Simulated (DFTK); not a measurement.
Runs of DFTK 0.8.2 on CoMo. The structure is hexagonal, space group P-6m2 (No. 187). The conventional cell has a = 2.695 Å, b = 2.695 Å, c = 4.184 Å, α = 90.00°, β = 90.00°, γ = 120.00°. Mo (site symmetry -6m2) is surrounded by 6 Co at 2.61 Å and 6 Mo at 2.69 Å. Co (site symmetry -6m2) has 6 Mo at 2.61 Å and 6 Co at 2.69 Å as nearest neighbours. The cell comes from a database or a generator and needn't be the stable form of this composition.

| potentials or basis | cutoff (eV) | gap on the mesh (eV) | pressure (GPa) | moment (μB) |
| --- | --- | --- | --- | --- |
| SG15 1.2 (PBE) | 1225 | none | 2.1 | 0.47 |
| dojo.nc.sr.pbe.v0_5.stringent.upf (PBE) | 1415 | none | 2.0 | (a) |
| dojo.nc.sr.pbe.v0_4_1.standard.upf (PBE) | 1306 | none | 2.1 | 0.47 |
| dojo.nc.sr.pbe.v0_5.standard.upf (PBE) | 1306 | none | 2.1 | 0.47 |
| SPMS 1.0 (PBE) | 1225 | none | 1.8 | 0.44 |

Alike in all rows: task single point; level PBE; spin collinear, ferromagnetic start; cell as given; k mesh 10 × 10 × 7; smearing fermi-dirac 0.05 eV.

Q: Fill in the values left out.

A: (a) 0.45.

A k mesh can miss the band edges, and the runs leave out spin-orbit coupling on Mo.

A gap of «none» marks a metal or a gap under the smearing width.

Cost: 5 timed runs behind this (PBE single point; inputs of 2 atoms) took 15 to 16 min of wall time each (median 15 min), on one thread of Intel Xeon Platinum 8259CL (Skylake/Cascade Lake). Launch command: `julia --threads=1 run.jl`. The hosts were shared, so the times are rough.
